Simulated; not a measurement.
# FePt3 (Pm-3m): from the first guess to the electronic structure, part 2 of 2

Task: find the zero-pressure cell of FePt3 (Pm-3m) and describe its electrons.

DFT PBE, scalar-relativistic, plane waves, PAW. Spin polarisation is switched off on purpose; where the compound carries moments, volume, stiffness and gap are then not the real material's.

**6. A single point with the electronic structure**

input.yaml

```yaml
crystal:
  lattice:
    - [3.8624688171, 0.0, 0.0]
    - [0.0, 3.8624688171, 0.0]
    - [0.0, 0.0, 3.8624688171]
  atoms:
    - { symbol: Fe, position: [0.0, 0.0, 0.0] }
    - { symbol: Pt, position: [0.0, 0.5, 0.5] }
    - { symbol: Pt, position: [0.5, 0.0, 0.5] }
    - { symbol: Pt, position: [0.5, 0.5, 0.0] }
basis:
  ecutwfc: 420
  ecutrho_ratio: 4
kpoints:
  mp_grid: { grid: [10, 10, 10] }
  band_path:
    path:
      - [[0.0, 0.0, 0.0], [0.0, 0.5, 0.0], [0.5, 0.5, 0.0], [0.0, 0.0, 0.0], [0.5, 0.5, 0.5], [0.0, 0.5, 0.0]]
      - [[0.5, 0.5, 0.5], [0.5, 0.5, 0.0]]
    npoints: 14
hamiltonian:
  xc: pbe
scf:
  occupations: { method: gaussian, width: 0.05 }
  n_extra_bands: 22
output:
  forces: true
  stress: true
  eigenvalues: true
  populations: true
  dos: { projected: true, de: 0.02, nscf_kmesh: { grid: [15, 15, 15] } }
  bader: true
```

On the command line:

```console
dft run input.yaml --threads 1 --pin off --max-ram 2560MiB --backend cpu --events-out ev --progress --plain --runs-dir out
```

The log of the run:

```text
Warning: RAYON_NUM_THREADS=1 ignored (pool sized by the plan → 1); use --threads N
scf.n_extra_bands = 22 over 35 filled bands (N_el = 70.0): the run solves 57 bands
Engine: dft, x86_64-unknown-linux-gnu
Pseudopotentials: kind: paw
Pseudopotential: Fe, paw, valence charge 16, recommended cutoff 420 eV (normal), Fe.paw
Pseudopotential: Pt, paw, valence charge 18, recommended cutoff 420 eV (normal), Pt.paw
Functional definition: PBE
  parameter kappa = 0.804
  parameter beta = 0.06672455060314922
  exchange = pbe_x(kappa = kappa, mu = beta*pi^2/3)
  correlation = pbe_c(beta = beta)
Crystal: 4 atoms, lattice volume = 57.623 Å³
Basis set: ecut = 420 eV, 1141 PW (Γ), exchange–correlation on 54×54×54 points (8 copies of the dense FFT grid, shifted against one another)
Bands: 57, of which v1, the nominal top of the filled ones, is band 35 counted from 1 (34 counted from 0)
Symmetry: 48 space group operations
Space group: Pm-3m (ITA 221), of the structure as read, at distance tolerance 3.9e-5 Å
k-points: 56 of 1000
Non-local potential: Fe, projectors of the file, l = 0: 3, l = 1: 2, l = 2: 3, l = 3: 1
Non-local potential: Pt, projectors of the file, l = 0: 3, l = 1: 2, l = 2: 2, l = 3: 1
PAW form: soft (Blöchl's): semilocal exchange-correlation on the pseudo side does not see the compensation charge
PAW one-centre angular grid: Fe, 590 points (default); XC on 64 Gauss nodes
PAW one-centre angular grid: Pt, 590 points (default); XC on 64 Gauss nodes
Initial density: superposition of atomic densities (neutral atoms: chi_scale 0, normalization atom), corrected by the library's trained network
Initial wavefunctions: pseudopotential atomic-orbital guess
Functional: x = pbe(κ = 0.804, μ = 0.2195149727645171), c = pbe(β = 0.06672455060314922)
SCF iter   1: F=—  HF=-42049.218994 eV  |F-HF|=—  |Δ(HF+E_count)|=         —  Δρ=1.60e-2  dr2=1.91e-1  ethr=1.77e-3  ⟨swp⟩=5.6  Hψ=12425  notcnv=0  defer=247
preconditioner: auto → Kerker (q_TF=auto, 2.818 Å⁻¹)  [metal: Δε(μ)=0.003 eV  Ē_g=16.132 eV  σ=0.050 eV  W_gap=0.04  n_scr=26 (ndim 8)  ℏωp=30.2 eV  f_vac=0.000  D(μ)=11.85/eV (n_scr^D=250)]
SCF iter   2: F=—  HF=-42049.216990 eV  |F-HF|=—  |Δ(HF+E_count)|=   2.00e-3  Δρ=7.52e-3  dr2=4.50e-2  ethr=2.74e-4  ⟨swp⟩=1.1  Hψ=3701  notcnv=0  defer=459
SCF iter   3: F=—  HF=-42049.216037 eV  |F-HF|=—  |Δ(HF+E_count)|=   9.53e-4  Δρ=8.72e-4  dr2=6.28e-4  ethr=6.43e-5  ⟨swp⟩=1.0  Hψ=2341  notcnv=0  defer=472
SCF iter   4: F=—  HF=-42049.216032 eV  |F-HF|=—  |Δ(HF+E_count)|=   4.46e-6  Δρ=2.20e-4  dr2=1.93e-5  ethr=8.98e-7  ⟨swp⟩=1.2  Hψ=2357  notcnv=0  defer=472
SCF iter   5: F=—  HF=-42049.216075 eV  |F-HF|=—  |Δ(HF+E_count)|=   4.28e-5  Δρ=4.60e-5  dr2=2.23e-6  ethr=2.76e-8  ⟨swp⟩=2.2  Hψ=3343  notcnv=0  defer=472
SCF iter   6: F=—  HF=-42049.216075 eV  |F-HF|=—  |Δ(HF+E_count)|=   2.08e-7  Δρ=1.77e-5  dr2=3.68e-7  ethr=3.19e-9  ⟨swp⟩=1.0  Hψ=2343  notcnv=0  defer=472
SCF iter   7: F=-42049.216075 eV  HF=-42049.216075 eV  |F-HF|=2.98e-9  |Δ(HF+E_count)|=   3.96e-8  Δρ=2.48e-6  dr2=5.49e-9  ethr=1.43e-10  ⟨swp⟩=10.7  Hψ=15344  notcnv=0
SCF 1 converged in 7 iterations: F = -42049.216075 eV  dr2 = 5.49e-9
NSCF: frozen V_eff on 86 k-points
NSCF: frozen V_eff on 120 k-points
SCF converged after 7 iterations
Free energy (F): -42049.216075 eV
Harris-Foulkes:  -42049.216075 eV  (|F-HF|=2.98e-9)
Internal energy: -42049.202046 eV  (E = F + TS)
E sigma→0 (E₀):  -42049.209061 eV
Entropy (-TS):   -0.014028 eV (-3.507 meV/atom)
Fermi energy:    22.106911 eV
--- Per-component energies (eV) ---
  E_band       = -620.687376
  E_kinetic    = 2261.861299
  E_local      = -6555.515083  (includes V_loc(G=0)·N_el)
  E_nonlocal   = 817.102201
  E_hartree    = 2540.245141
  E_xc         = -903.543181
  E_vxc        = -1060.788014  (∫ρ·V_xc dr)
  E_paw        = -29727.407786  (= ΣΔE_a)
  E_vpaw       = -1163.838292  (= ΣTr[D̂ρ^β])
  E_aug_tail   = 0.001442  (compensation charges beyond the density's cutoff)
  E_ewald      = -10481.946080
  E_smearing   = -0.014028  (= −TS)
  E_closure    = 0.000000  (closes the sum)
  Σ components = -42049.216075   (vs F -42049.216075, Δ=0.00e0)
--- Forces (eV/Å), atoms counted from 1 ---
  atom   1  Fe     0.00000000     0.00000000     0.00000000
  atom   2  Pt     0.00000000    -0.00000000     0.00000000
  atom   3  Pt     0.00000000    -0.00000000     0.00000000
  atom   4  Pt    -0.00000000     0.00000000     0.00000000
  max |Σ_I F_I| component: 6.63e-29 eV/Å
--- Stress (GPa, compression-positive) ---
        0.000338      -0.000000      -0.000000
        0.000000       0.000338       0.000000
        0.000000       0.000000       0.000338
  P = ⅓ Tr σ = 0.0003 GPa (0.003 kbar)
--- Band table (eV; the first three rows and the last of 56) ---
  k-point 0: bands = ["-76.6597", "-76.6183", "-76.6183", "-64.6964", "-31.0774", "-31.0774", "-31.0774", "-30.8024", "-30.8024", "-30.8024", "-30.7879", "-30.7879", "-30.7879", "-30.6403", "-30.6403", "-30.6403", "12.1005", "14.7725", "15.7358", "15.7358", "15.7546", "15.7546", "15.7546", "18.9577", "18.9577", "18.9577", "20.7912", "20.7912", "22.1516", "22.3903", "22.3903", "22.6360", "22.6360", "22.6360", "22.7155", "22.7155", "22.7155", "23.9208", "23.9208", "23.9208", "30.8244", "30.8244", "32.5540", "33.3017", "33.3017", "33.3017", "34.5388", "34.5388", "34.5388", "37.7517", "41.8887", "41.8887", "42.6654", "42.6654", "42.6654", "42.9672", "43.8293"]
  k-point 1: bands = ["-76.6588", "-76.6192", "-76.6183", "-64.6964", "-31.0713", "-31.0713", "-31.0675", "-30.8051", "-30.8051", "-30.8028", "-30.7883", "-30.7873", "-30.7873", "-30.6510", "-30.6444", "-30.6444", "12.2336", "14.8601", "15.7673", "15.7992", "15.8335", "15.8335", "15.8459", "18.8827", "18.9894", "18.9894", "20.6815", "20.8154", "21.9074", "21.9074", "22.0251", "22.2968", "22.3479", "22.5627", "22.5627", "22.6364", "22.7157", "23.2970", "24.7548", "24.7548", "30.7400", "31.0323", "32.7576", "33.3775", "33.3775", "33.6065", "34.2423", "34.5864", "34.5864", "37.9148", "41.7810", "42.3409", "42.5505", "42.5505", "42.5983", "43.2611", "43.7612"]
  k-point 2: bands = ["-76.6562", "-76.6218", "-76.6183", "-64.6964", "-31.0541", "-31.0541", "-31.0387", "-30.8193", "-30.8193", "-30.8038", "-30.7901", "-30.7793", "-30.7793", "-30.6816", "-30.6561", "-30.6561", "12.6221", "15.1063", "15.8433", "15.9262", "16.0677", "16.0677", "16.1633", "18.6772", "19.0634", "19.0634", "20.3635", "20.8671", "20.8671", "20.8794", "21.6446", "21.8555", "22.1573", "22.2240", "22.2240", "22.2494", "22.6373", "22.7162", "26.0571", "26.0571", "30.5164", "30.7611", "33.1810", "33.1810", "33.6670", "33.9997", "34.2867", "35.1042", "35.1042", "38.3709", "41.1957", "41.9907", "42.2815", "42.2815", "43.5535", "44.3025", "44.3649"]
  k-point 55: bands = ["-76.6320", "-76.6320", "-76.6320", "-64.6963", "-31.1952", "-31.0519", "-31.0519", "-31.0519", "-30.7187", "-30.7187", "-30.7139", "-30.7139", "-30.7139", "-30.6742", "-30.6742", "-30.6742", "15.0805", "15.0805", "15.0805", "15.1477", "18.0225", "18.0225", "18.0225", "18.8697", "18.8697", "18.8697", "19.5409", "19.5409", "21.5614", "21.6116", "21.6116", "21.6116", "22.1646", "22.1646", "22.1646", "22.4000", "22.4000", "22.4000", "22.4509", "22.4509", "27.6748", "27.6748", "27.6748", "29.5966", "36.9498", "37.2844", "37.2844", "37.2844", "40.6797", "40.6797", "40.6797", "41.5743", "41.5743", "43.3189", "43.3189", "43.3189", "46.2106"]
--- Löwdin populations: 4 sites ---
  site symbol       q [e]
     0     Fe     15.7419
     1     Pt     17.8601
     2     Pt     17.8601
     3     Pt     17.8601
  spilling = 0.009685 (of n_electrons = 70.000000)
--- Bader charges: 4 sites ---
  site symbol  charge [e]  shift [e]
     0     Fe      0.6530     0.0009
     1     Pt     -0.2177     0.0003
     2     Pt     -0.2177     0.0003
     3     Pt     -0.2177     0.0003
  estimated error of the sums over rays = 2.8e-4 e
```

Wall time 1.9 min (1 thread of Intel Xeon at 2.50GHz (Skylake/Cascade Lake), shared host); peak memory 0.51 GiB.

Result: volume 14.406 Å³/atom, pressure 0.00 GPa, metallic.

Band energies at the corners of the path (eV from the Fermi level), the three nearest on each side:

```csv
point,filled,empty
Γ,-3.15 -1.32 -1.32,0.04 0.28 0.28
X,-0.87 -0.62 -0.17,0.53 0.61
M,-0.71 -0.64 -0.64,1.43 1.99 2.00
R,-0.49 -0.49 -0.49,0.06 0.06 0.06
```


Bands that cross the Fermi level on the path (counted from 0), with the number of crossings: 28: 3, 29: 3, 30: 3, 31: 3, 32: 6, 33: 6, 34: 4, 35: 6, 36: 4.

Counts of states by energy window, in eV from the Fermi level:

```csv
from,to,total,Pt 5d,Fe 3d,Pt 6s
-7,-6,3.46,2.38,0.14,0.65
-6,-5,5.46,4.72,0.26,0.33
-5,-4,4.92,4.36,0.26,0.17
-4,-3,5.15,4.28,0.43,0.27
-3,-2,6.34,4.84,1.09,0.23
-2,-1,4.74,3.17,1.07,0.14
-1,0,5.96,2.27,3.48,0.08
0,1,5.26,2.35,2.61,0.17
1,2,1.21,0.34,0.31,0.25
2,3,1.11,0.29,0.09,0.34
3,4,1.03,0.16,0.07,0.30
4,5,0.86,0.08,0.04,0.23
5,6,0.96,0.08,0.03,0.36
```

The projection uses the shells of the potentials' files: it has no valence p orbitals on Fe, Pt, so such weight is missing from the shares.

**7. Outcome**

What follows sums up all 2 parts.

| quantity | value |
| --- | --- |
| space group | Pm-3m (No. 221) |
| conventional cell | a = 3.862 Å, b = 3.862 Å, c = 3.862 Å, α = 90.00°, β = 90.00°, γ = 90.00° |
| volume | 14.406 Å³/atom |
| pressure | 0.00 GPa |
| gap | none (metal) |
| states at the Fermi level | 8.9 per eV per cell |
| Bader charges | Fe +0.65; Pt -0.22 e |

In words: It comes out metallic; the largest share of the states at the Fermi level is Fe 3d (51 % of the projected weight, then Pt 5d with 47 %). The Bader partition leaves Fe most positive, at +0.65 e. Spin–orbit coupling is left out, though the cell holds Pt; in elements this heavy it can shift levels and gaps by tenths of an eV. Spin polarisation wasn't allowed in this run.
